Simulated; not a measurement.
# Ba2YReO6: one candidate structure

Where does Ba2YReO6 go from the start given, structure reported for this formula (Fm-3m, No. 225)?

Method: DFT PBE, scalar-relativistic, plane waves, PAW.

## (1) The structure to begin with

It takes space group Fm-3m (No. 225, cubic). Conventional cell: a = 8.274 Å, b = 8.274 Å, c = 8.274 Å, α = 90.00°, β = 90.00°, γ = 90.00°. Around Ba (site symmetry -43m) lie 12 O at 2.93 Å. Around Y (site symmetry m-3m) lie 6 O at 2.07 Å. Around Re (site symmetry m-3m) lie 6 O at 2.07 Å. O (site symmetry 4mm) is surrounded by 1 Y at 2.07 Å and 1 Re at 2.07 Å and 4 Ba at 2.93 Å.

Coordinates:

```cif
data_structure
_symmetry_space_group_name_H-M 'Fm-3m'
_symmetry_Int_Tables_number 225
_cell_length_a 8.2740
_cell_length_b 8.2740
_cell_length_c 8.2740
_cell_angle_alpha 90.000
_cell_angle_beta 90.000
_cell_angle_gamma 90.000
_cell_volume 566.43
loop_
_atom_site_label
_atom_site_type_symbol
_atom_site_symmetry_multiplicity
_atom_site_Wyckoff_symbol
_atom_site_fract_x
_atom_site_fract_y
_atom_site_fract_z
_atom_site_occupancy
Ba1 Ba 8 c 0.25000 0.75000 0.75000 1
Y1 Y 4 b 0.50000 0.00000 0.00000 1
Re1 Re 4 a 0.00000 0.00000 0.00000 1
O1 O 24 e 0.25000 0.00000 0.00000 1
```

## (2) Quick check of gap, pressure and forces

Input file input.yaml:

```yaml
crystal:
  lattice:
    - [0.0, 4.137, 4.137]
    - [4.137, 0.0, 4.137]
    - [4.137, 4.137, 0.0]
  atoms:
    - { symbol: Ba, position: [0.25, 0.25, 0.25] }
    - { symbol: Ba, position: [0.75, 0.75, 0.75] }
    - { symbol: "Y", position: [0.5, 0.5, 0.5] }
    - { symbol: Re, position: [0.0, 0.0, 0.0], spin: 1.0 }
    - { symbol: O, position: [0.75, 0.25, 0.25] }
    - { symbol: O, position: [0.25, 0.75, 0.25] }
    - { symbol: O, position: [0.25, 0.75, 0.75] }
    - { symbol: O, position: [0.75, 0.25, 0.75] }
    - { symbol: O, position: [0.25, 0.25, 0.75] }
    - { symbol: O, position: [0.75, 0.75, 0.25] }
basis:
  ecutwfc: 420
kpoints:
  mp_grid: { grid: [4, 4, 4] }
hamiltonian:
  xc: pbe
scf:
  occupations: { method: gaussian, width: 0.1 }
  lower_state_search: "off"
output:
  forces: true
  stress: true
  eigenvalues: true
  populations: true
magnetization:
  spin_polarized: true
```

Launch:

```sh
dft run input.yaml --threads 1 --pin off --max-ram 2560MiB --backend cpu --events-out ev --progress --plain --runs-dir out
```

The program printed (excerpt; [...] marks lines left out):

```text
[...]
SCF converged after 13 iterations
Magnetization: 1.9990 μB (41.9995 up, 40.0005 down)
Absolute magnetization: 2.0949 μB (∫|ρ↑−ρ↓|, with the PAW one-centre terms)
Spin contamination: 0.0178 ħ² per cell (⟨S²⟩ above its minimum at these occupations)
[...]
Free energy (F): -30030.322122 eV
[...]
E sigma→0 (E₀):  -30030.314939 eV
Entropy (-TS):   -0.014366 eV (-1.437 meV/atom)
Fermi energy:    12.187777 eV
[...]
--- Forces (eV/Å), atoms counted from 1 ---
  atom   1  Ba    -0.00000000    -0.00000000     0.00000000
  atom   2  Ba     0.00000000     0.00000000     0.00000000
  atom   3  Y      0.00000000     0.00000000    -0.00000000
  atom   4  Re    -0.00000000     0.00000000    -0.00000000
  atom   5  O     -4.44135305     0.00000000     0.00000000
  atom   6  O      0.00000000    -4.44135305    -0.00000000
  atom   7  O      4.44135305    -0.00000000     0.00000000
  atom   8  O      0.00000000     4.44135305    -0.00000000
[...]
--- Stress (GPa, compression-positive) ---
        8.315331      -0.000000       0.000000
        0.000000       8.315331      -0.000000
       -0.000000      -0.000000       8.315331
  P = ⅓ Tr σ = 8.3153 GPa (83.153 kbar)
--- Band table (eV; the first three rows and the last of 16) ---
[...]
--- Löwdin populations: 10 sites ---
  site symbol       q [e]    m [muB]
     0     Ba      8.1854     0.0065
     1     Ba      8.1854     0.0065
     2      Y     10.4045     0.0778
     3     Re     13.4931     1.5758
     4      O      6.8285     0.0473
     5      O      6.8285     0.0473
     6      O      6.8285     0.0473
     7      O      6.8285     0.0473
     8      O      6.8285     0.0473
     9      O      6.8285     0.0473
  spilling = 0.009279 (of n_electrons = 82.000000)
```

It took 17 s on 1 thread of Arm Neoverse V1, shared host; peak memory 0.51 GiB.

Site by site:

```
atom  moment in the atom's sphere (μB)  Löwdin electrons
 Ba1                              0.01              8.19
 Ba2                              0.01              8.19
  Y3                              0.01             10.40
 Re4                              0.99             13.49
  O5                              0.04              6.83
  O6                              0.04              6.83
  O7                              0.04              6.83
  O8                              0.04              6.83
  O9                              0.04              6.83
 O10                              0.04              6.83
```

The Löwdin counts miss 0.76 of the 82 electrons, which the atomic orbitals do not span, so they are no charges.

The probe gives pressure 8.3 GPa, largest force 4.44 eV/Å, gap on this mesh none (metal). Stress or forces are large, so a loose relaxation on a coarse mesh comes first.

## (3) A loose first relaxation

input.yaml: that of step 2 with these lines changed.

```diff
@@ -9,3 +9,3 @@
     - { symbol: "Y", position: [0.5, 0.5, 0.5] }
-    - { symbol: Re, position: [0.0, 0.0, 0.0], spin: 1.0 }
+    - { symbol: Re, position: [0.0, 0.0, 0.0], spin: 1.09 }
     - { symbol: O, position: [0.75, 0.25, 0.25] }
@@ -32 +32,6 @@
   spin_polarized: true
+relax:
+  adjacent_minimum: "off"
+  f_tol: 0.04
+  max_steps: 70
+  cell: { stress_tol: 0.4 }
```

Launch:

```sh
dft run input.yaml --threads 1 --pin off --max-ram 2560MiB --backend cpu --events-out ev --progress --plain --runs-dir out
```

The program printed:

```text
Warning: RAYON_NUM_THREADS=1 ignored (pool sized by the plan → 1); use --threads N
Engine: dft, aarch64-unknown-linux-gnu
Pseudopotentials: kind: paw
Pseudopotential: Ba, paw, valence charge 10, recommended cutoff 420 eV (normal), Ba.paw
Pseudopotential: Y, paw, valence charge 11, recommended cutoff 420 eV (normal), Y.paw
Pseudopotential: Re, paw, valence charge 15, recommended cutoff 420 eV (normal), Re.paw
Pseudopotential: O, paw, valence charge 6, recommended cutoff 420 eV (normal), O.paw
Functional definition: PBE
  parameter kappa = 0.804
  parameter beta = 0.06672455060314922
  exchange = pbe_x(kappa = kappa, mu = beta*pi^2/3)
  correlation = pbe_c(beta = beta)
Crystal: 10 atoms, lattice volume = 141.608 Å³
Basis set: ecut = 420 eV, 2733 PW (Γ), exchange–correlation on 80×80×80 points (8 copies of the dense FFT grid, shifted against one another)
Bands: 52, of which v1, the nominal top of the filled ones, is band 41 counted from 1 (40 counted from 0)
Symmetry: 48 space group operations
Space group: Fm-3m (ITA 225), of the structure as read, at distance tolerance 5.2e-5 Å
Magnetic group: BNS 225.116 (UNI 1618), of the structure as read, at distance tolerance 5.2e-5 Å
k-points: 8 of 64
Non-local potential: Ba, projectors of the file, l = 0: 3, l = 1: 2, l = 2: 2, l = 3: 2
Non-local potential: Y, projectors of the file, l = 0: 3, l = 1: 2, l = 2: 2, l = 3: 1
Non-local potential: Re, projectors of the file, l = 0: 3, l = 1: 2, l = 2: 2, l = 3: 1
Non-local potential: O, projectors of the file, l = 0: 2, l = 1: 2, l = 2: 1
PAW form: soft (Blöchl's): semilocal exchange-correlation on the pseudo side does not see the compensation charge
PAW one-centre angular grid: Ba, 194 points (default); XC on 64 Gauss nodes
PAW one-centre angular grid: Y, 590 points (default); XC on 64 Gauss nodes
PAW one-centre angular grid: Re, 590 points (default); XC on 64 Gauss nodes
PAW one-centre angular grid: O, 110 points (default); XC on 64 Gauss nodes
Initial density: superposition of atomic densities (chi_scale 0.1, normalization cell, long waves kept (reshape's long-wave potential 0.00 eV rms))
Starting moments: Σ|m| = 1.09 μB on 1 of 10 sites
Initial wavefunctions: pseudopotential atomic-orbital guess
Functional: x = pbe(κ = 0.804, μ = 0.2195149727645171), c = pbe(β = 0.06672455060314922)
SCF iter   1: F=—  HF=-30033.629135 eV  |F-HF|=—  |Δ(HF+E_count)|=         —  Δρ=4.26e-2 (↑4.26e-2 ↓3.25e-2)  dr2=1.79e1  dr2_m=2.23e-1  M=0.710 μB ∫|m|=0.752 μB  β_m=0.30  ethr=3.10e-3  ⟨swp⟩=10.3  Hψ=3923  notcnv=0  defer=1
preconditioner: auto → Kerker (q_TF=auto, 2.491 Å⁻¹)  [metal: Δε(μ)=0.052 eV  Ē_g=13.599 eV  σ=0.100 eV  W_gap=0.28  n_scr=26 (ndim 8)  ℏωp=25.7 eV  f_vac=0.000  D(μ)=6.70/eV (n_scr^D=58)]
spin=Collinear: Kerker preconditioning applied to the charge; magnetization (m = ρ↑ − ρ↓) channel mixes plain (no charge-response kernel on spin).
SCF iter   2: F=—  HF=-30031.722680 eV  |F-HF|=—  |Δ(HF+E_count)|=    1.91e0  Δρ=2.61e-2 (↑2.61e-2 ↓2.35e-2)  dr2=7.63e0  dr2_m=8.36e-2  M=0.953 μB ∫|m|=0.984 μB  β_m=0.30  ethr=3.10e-3  ⟨swp⟩=2.8  Hψ=1432  notcnv=0  defer=55
SCF iter   3: F=—  HF=-30030.323654 eV  |F-HF|=—  |Δ(HF+E_count)|=    1.40e0  Δρ=1.05e-2 (↑1.04e-2 ↓1.05e-2)  dr2=5.20e-1  dr2_m=5.12e-2  M=1.295 μB ∫|m|=1.319 μB  β_m=1.00  ethr=3.10e-3  ⟨swp⟩=4.6  Hψ=2231  notcnv=0  defer=51
SCF iter   4: F=—  HF=-30030.283029 eV  |F-HF|=—  |Δ(HF+E_count)|=   4.06e-2  Δρ=7.76e-3 (↑7.76e-3 ↓6.49e-3)  dr2=1.08e-1  dr2_m=2.79e-2  M=1.634 μB ∫|m|=1.671 μB  β_m=1.00  ethr=6.35e-4  ⟨swp⟩=3.4  Hψ=1723  notcnv=0  defer=55
SCF iter   5: F=—  HF=-30030.295851 eV  |F-HF|=—  |Δ(HF+E_count)|=   1.28e-2  Δρ=4.25e-3 (↑4.25e-3 ↓4.20e-3)  dr2=4.16e-2  dr2_m=9.79e-3  M=1.818 μB ∫|m|=1.873 μB  β_m=1.00  ethr=1.32e-4  ⟨swp⟩=2.0  Hψ=1280  notcnv=0  defer=55
SCF iter   6: F=—  HF=-30030.307841 eV  |F-HF|=—  |Δ(HF+E_count)|=   1.20e-2  Δρ=2.17e-3 (↑2.13e-3 ↓2.17e-3)  dr2=6.26e-3  dr2_m=3.87e-3  M=1.942 μB ∫|m|=2.010 μB  β_m=1.00  ethr=5.08e-5  ⟨swp⟩=2.0  Hψ=1338  notcnv=0  defer=55
SCF iter   7: F=—  HF=-30030.317504 eV  |F-HF|=—  |Δ(HF+E_count)|=   9.66e-3  Δρ=1.87e-3 (↑1.14e-3 ↓1.87e-3)  dr2=1.00e-2  dr2_m=1.06e-3  M=1.992 μB ∫|m|=2.069 μB  β_m=0.30  ethr=7.63e-6  ⟨swp⟩=2.0  Hψ=1463  notcnv=0  defer=55
Mixer restart at iter 7: flushing history
spin-set hold released at iteration 7 (site moments contracting): the magnetisation degrees of freedom join the quasi-Newton model from the next iteration; the mixer history was flushed
SCF iter   8: F=—  HF=-30030.319014 eV  |F-HF|=—  |Δ(HF+E_count)|=   1.51e-3  Δρ=1.01e-3 (↑6.61e-4 ↓1.01e-3)  dr2=1.64e-3  dr2_m=6.45e-4  M=1.994 μB ∫|m|=2.074 μB  β_m=0.47  ethr=7.63e-6  ⟨swp⟩=2.1  Hψ=1079  notcnv=0  defer=55
SCF iter   9: F=—  HF=-30030.321743 eV  |F-HF|=—  |Δ(HF+E_count)|=   2.73e-3  Δρ=4.49e-4 (↑3.73e-4 ↓4.49e-4)  dr2=3.21e-4  dr2_m=1.71e-4  M=1.998 μB ∫|m|=2.081 μB  β_m=0.63  ethr=2.00e-6  ⟨swp⟩=2.2  Hψ=1366  notcnv=0  defer=55
SCF iter  10: F=—  HF=-30030.322220 eV  |F-HF|=—  |Δ(HF+E_count)|=   4.77e-4  Δρ=9.13e-5 (↑8.87e-5 ↓9.13e-5)  dr2=5.20e-5  dr2_m=4.67e-6  M=1.999 μB ∫|m|=2.086 μB  β_m=0.82  ethr=3.92e-7  ⟨swp⟩=2.0  Hψ=1363  notcnv=0  defer=55
SCF iter  11: F=—  HF=-30030.322123 eV  |F-HF|=—  |Δ(HF+E_count)|=   9.72e-5  Δρ=2.17e-5 (↑1.92e-5 ↓2.17e-5)  dr2=3.89e-6  dr2_m=2.80e-8  M=1.999 μB ∫|m|=2.087 μB  β_m=0.91  ethr=6.34e-8  ⟨swp⟩=2.0  Hψ=1204  notcnv=0  defer=55
SCF iter  12: F=—  HF=-30030.322122 eV  |F-HF|=—  |Δ(HF+E_count)|=   8.48e-7  Δρ=9.08e-6 (↑6.72e-6 ↓9.08e-6)  dr2=2.41e-7  dr2_m=5.51e-8  M=1.999 μB ∫|m|=2.087 μB  β_m=0.95  ethr=4.74e-9  ⟨swp⟩=2.1  Hψ=1375  notcnv=0  defer=55
SCF iter  13: F=-30030.322122 eV  HF=-30030.322122 eV  |F-HF|=1.15e-9  |Δ(HF+E_count)|=   7.43e-9  Δρ=2.13e-6 (↑2.13e-6 ↓1.42e-6)  dr2=1.01e-8  dr2_m=2.10e-9  M=1.999 μB ∫|m|=2.087 μB  ethr=1.22e-10  ⟨swp⟩=14.2  Hψ=4187  notcnv=0
SCF 1 converged in 13 iterations: F = -30030.322122 eV  dr2 = 1.01e-8
relax step   1: F+E_penalty+E_count = -30030.32212194 eV  Δ(F+E_penalty+E_count) = +0.000e0 eV  max|allowed force component| = 4.441e0 eV/Å  Δτ_max = 0.0000 Å  P = +8.315 GPa  Ω = 141.608 Å³  (13 SCF iters, dr2 threshold 1.00e-7 eV, accepted)
[... 22 lines left out ...]
relax step   2: F+E_penalty+E_count = -30032.07369517 eV  Δ(F+E_penalty+E_count) = -1.752e0 eV  max|allowed force component| = 3.050e-1 eV/Å  Δτ_max = 0.1404 Å  P = -2.060 GPa  Ω = 151.896 Å³  energy of the carried Pulay correction = -3.177e-2 eV  (11 SCF iters, dr2 threshold 1.00e-6 eV, accepted)
[... 14 lines left out ...]
relax step   3: F+E_penalty+E_count = -30032.10805887 eV  Δ(F+E_penalty+E_count) = -3.436e-2 eV  max|allowed force component| = 1.121e-1 eV/Å  Δτ_max = 0.0087 Å  P = -0.032 GPa  Ω = 149.485 Å³  energy of the carried Pulay correction = -2.453e-2 eV  (7 SCF iters, dr2 threshold 1.00e-6 eV, accepted)
[... 12 lines left out ...]
relax step   4: F+E_penalty+E_count = -30032.10957614 eV  Δ(F+E_penalty+E_count) = -1.517e-3 eV  max|allowed force component| = 2.270e-2 eV/Å  Δτ_max = 0.0042 Å  P = -0.058 GPa  Ω = 149.374 Å³  energy of the carried Pulay correction = -2.419e-2 eV  (6 SCF iters, dr2 threshold 7.86e-7 eV, accepted)
[... 11 lines left out ...]
relax step   5: F+E_penalty+E_count = -30032.14290198 eV  Δ(F+E_penalty+E_count) = -3.333e-2 eV  max|allowed force component| = 2.330e-2 eV/Å  Δτ_max = 0.0000 Å  P = +0.317 GPa  Ω = 149.374 Å³  stress off target by 3.17e-1 GPa  SCF on the basis re-selected at this cell (its energy is not comparable with the rows above)  (6 SCF iters)
basis re-selected at this cell: Δ(F+E_penalty+E_count) = -3.333e-2 eV, ΔP = +0.375 GPa vs the last step (what re-selecting the basis moved, of the pressure what is left beyond the Pulay correction that the steps carried, after the strain that the cell walked since its last selection, with what the two solves' SCF thresholds leave and, on support functions, any second-order correction that the steps lacked; it is no measure of the basis error at this ecutwfc). This SCF's stress stands 3.17e-1 GPa from its target on what of the cell is left free (relax.cell.stress_tol is 4.00e-1 GPa) and its largest allowed force component is 2.33e-2 eV/Å (relax.f_tol is 4.00e-2 eV/Å): within both
SCF converged after 6 iterations
Magnetization: 1.7921 μB (41.8961 up, 40.1039 down)
Absolute magnetization: 1.8561 μB (∫|ρ↑−ρ↓|, with the PAW one-centre terms)
Spin contamination: 0.0101 ħ² per cell (⟨S²⟩ above its minimum at these occupations)
Per-site moments (μB) at R_I (Å): [(0.013532784801222527, 1.2295212873738646), (0.013532784801222478, 1.2295212873738646), (0.021962362051521495, 0.9221144541947959), (0.7748174688348803, 0.8150421160109205), (0.03525204900642643, 0.8150421160109205), (0.03525204900642644, 0.8150421160109205), (0.035252049006426395, 0.8150421160109208), (0.03525204900642645, 0.8150421160109208), (0.035252049006426436, 0.8150421160109205), (0.03525204900642646, 0.8150421160109208)]
Free energy (F): -30032.142902 eV
Harris-Foulkes:  -30032.142902 eV  (|F-HF|=8.22e-10)
Internal energy: -30032.120648 eV  (E = F + TS)
E sigma→0 (E₀):  -30032.131775 eV
Entropy (-TS):   -0.022254 eV (-2.225 meV/atom)
Fermi energy:    12.222717 eV
--- Per-component energies (eV) ---
  E_band       = -299.468866
  E_kinetic    = 2236.218109
  E_local      = -4624.515979  (includes V_loc(G=0)·N_el)
  E_nonlocal   = 498.473460
  E_hartree    = 1707.963799
  E_xc         = -1360.939417
  E_vxc        = -1345.488782  (∫ρ·V_xc dr)
  E_paw        = -22882.684146  (= ΣΔE_a)
  E_vpaw       = -480.099707  (= ΣTr[D̂ρ^β])
  E_aug_tail   = 0.014453  (compensation charges beyond the density's cutoff)
  E_ewald      = -5606.650926
  E_smearing   = -0.022254  (= −TS)
  E_closure    = 0.000000  (closes the sum)
  Σ components = -30032.142902   (vs F -30032.142902, Δ=0.00e0)
--- Forces (eV/Å), atoms counted from 1 ---
  atom   1  Ba     0.00000000     0.00000000    -0.00000000
  atom   2  Ba    -0.00000000    -0.00000000     0.00000000
  atom   3  Y      0.00000000    -0.00000000    -0.00000000
  atom   4  Re    -0.00000000     0.00000000    -0.00000000
  atom   5  O     -0.02330435    -0.00000000    -0.00000000
  atom   6  O     -0.00000000    -0.02330435    -0.00000000
  atom   7  O      0.02330435     0.00000000     0.00000000
  atom   8  O      0.00000000     0.02330435     0.00000000
  atom   9  O     -0.00000000     0.00000000    -0.02330435
  atom  10  O     -0.00000000     0.00000000     0.02330435
  max |Σ_I F_I| component: 2.08e-17 eV/Å
--- Stress (GPa, compression-positive) ---
        0.317159      -0.000000      -0.000000
       -0.000000       0.317159      -0.000000
       -0.000000       0.000000       0.317159
  P = ⅓ Tr σ = 0.3172 GPa (3.172 kbar)
--- Band table (eV; the first three rows and the last of 16) ---
  k-point 0 ↑: bands = ["-70.0683", "-32.0314", "-32.0314", "-32.0314", "-29.7176", "-15.5455", "-15.4218", "-10.2567", "-10.2567", "-10.2567", "-7.1926", "-6.6465", "-6.6465", "-5.7262", "-5.7262", "-5.7262", "-1.1551", "-1.1551", "-1.1551", "-0.6743", "-0.6743", "-0.6743", "5.1973", "5.1973", "5.2133", "6.3284", "6.3284", "6.3284", "7.7938", "7.7938", "7.7938", "8.6077", "8.6077", "8.6077", "9.2723", "9.2723", "9.2723", "9.6002", "9.6002", "9.6002", "11.5066", "11.5066", "11.5066", "14.3877", "14.3877", "15.3844", "15.7434", "15.7434", "15.7434", "16.0198", "16.0198", "16.0394"]
[... 3 lines left out ...]
--- Relaxed structure (4 steps of the walk, 4 accepted, 1 SCFs on fresh bases) ---
  F+E_penalty+E_count = -30032.14290198 eV   max|allowed force component| = 2.330e-2 eV/Å   (the final SCF, on the basis selected at the relaxed cell)
  cell:  # Å, volume = 149.3740 Å³
    - [-7.643058049343383e-34, 4.211288655044162, 4.211288655044162]
    - [4.211288655044162, -1.5413500399509158e-33, 4.211288655044162]
    - [4.211288655044162, 4.211288655044162, 1.2738430082238975e-33]
  atoms:
    - { symbol: Ba, position: [0.24999999999999997, 0.24999999999999997, 0.24999999999999997] }
    - { symbol: Ba, position: [0.7499999999999999, 0.7499999999999999, 0.7499999999999999] }
    - { symbol: Y, position: [0.49999999999999994, 0.49999999999999994, 0.49999999999999994] }
    - { symbol: Re, position: [3.5432471288382975e-18, 9.644341297429635e-19, -2.243357649619515e-18] }
    - { symbol: O, position: [0.7654091375556313, 0.2345908624443685, 0.2345908624443685] }
    - { symbol: O, position: [0.2345908624443685, 0.7654091375556313, 0.2345908624443685] }
    - { symbol: O, position: [0.23459086244436844, 0.7654091375556314, 0.7654091375556313] }
    - { symbol: O, position: [0.7654091375556314, 0.23459086244436844, 0.7654091375556313] }
    - { symbol: O, position: [0.23459086244436847, 0.23459086244436847, 0.7654091375556314] }
    - { symbol: O, position: [0.7654091375556314, 0.7654091375556314, 0.23459086244436844] }
--- Löwdin populations: 10 sites ---
  site symbol       q [e]    m [muB]
     0     Ba      8.1997     0.0130
     1     Ba      8.1997     0.0130
     2      Y     10.2783     0.1164
     3     Re     13.4170     1.2938
     4      O      6.8543     0.0472
     5      O      6.8543     0.0472
     6      O      6.8543     0.0472
     7      O      6.8543     0.0472
     8      O      6.8543     0.0472
     9      O      6.8543     0.0472
  spilling = 0.009505 (of n_electrons = 82.000000)
```

Wall time 65 s (1 thread of Arm Neoverse V1, shared host); peak memory 0.51 GiB.

Relaxation path:

| step | energy from step 1 (eV/cell) | largest force component (eV/Å) | pressure (GPa) | volume (Å³) |
| --- | --- | --- | --- | --- |
| 1 | 0.0000 | 4.4414 | 8.32 | 141.61 |
| 2 | -1.7516 | 0.3050 | -2.06 | 151.90 |
| 3 | -1.7859 | 0.1121 | -0.03 | 149.49 |
| 4 | -1.7875 | 0.0227 | -0.06 | 149.37 |
| 5 | -1.8208 | 0.0233 | 0.32 | 149.37 |

Step 1 is the start. Step 5 repeats the geometry before it on a plane-wave basis chosen anew for that cell, so its energy need not be comparable with the rows above.

Lengths and angles in the start's conventional setting:

|  | before | after | change |
| --- | --- | --- | --- |
| a (Å) | 8.274 | 8.423 | +1.8 % |
| b (Å) | 8.274 | 8.423 | +1.8 % |
| c (Å) | 8.274 | 8.423 | +1.8 % |
| volume (Å³/atom) | 14.16 | 14.94 | +5.5 % |
| shortest distance (Å) | 2.068 | 1.976 | -4.5 % |
| space group (0.01 Å) | Fm-3m | Fm-3m | same |

Forces and stress were held to the start's 48 operations: a distortion of lower symmetry was not tested.

Per atom:

```
atom  moment in the atom's sphere (μB)  Löwdin electrons
 Ba1                              0.01              8.20
 Ba2                              0.01              8.20
  Y3                              0.02             10.28
 Re4                              0.77             13.42
  O5                              0.04              6.85
  O6                              0.04              6.85
  O7                              0.04              6.85
  O8                              0.04              6.85
  O9                              0.04              6.85
 O10                              0.04              6.85
```

The Löwdin counts miss 0.78 of the 82 electrons, which the atomic orbitals do not span, so they are no charges.

(Continued in part 2 of 2.)
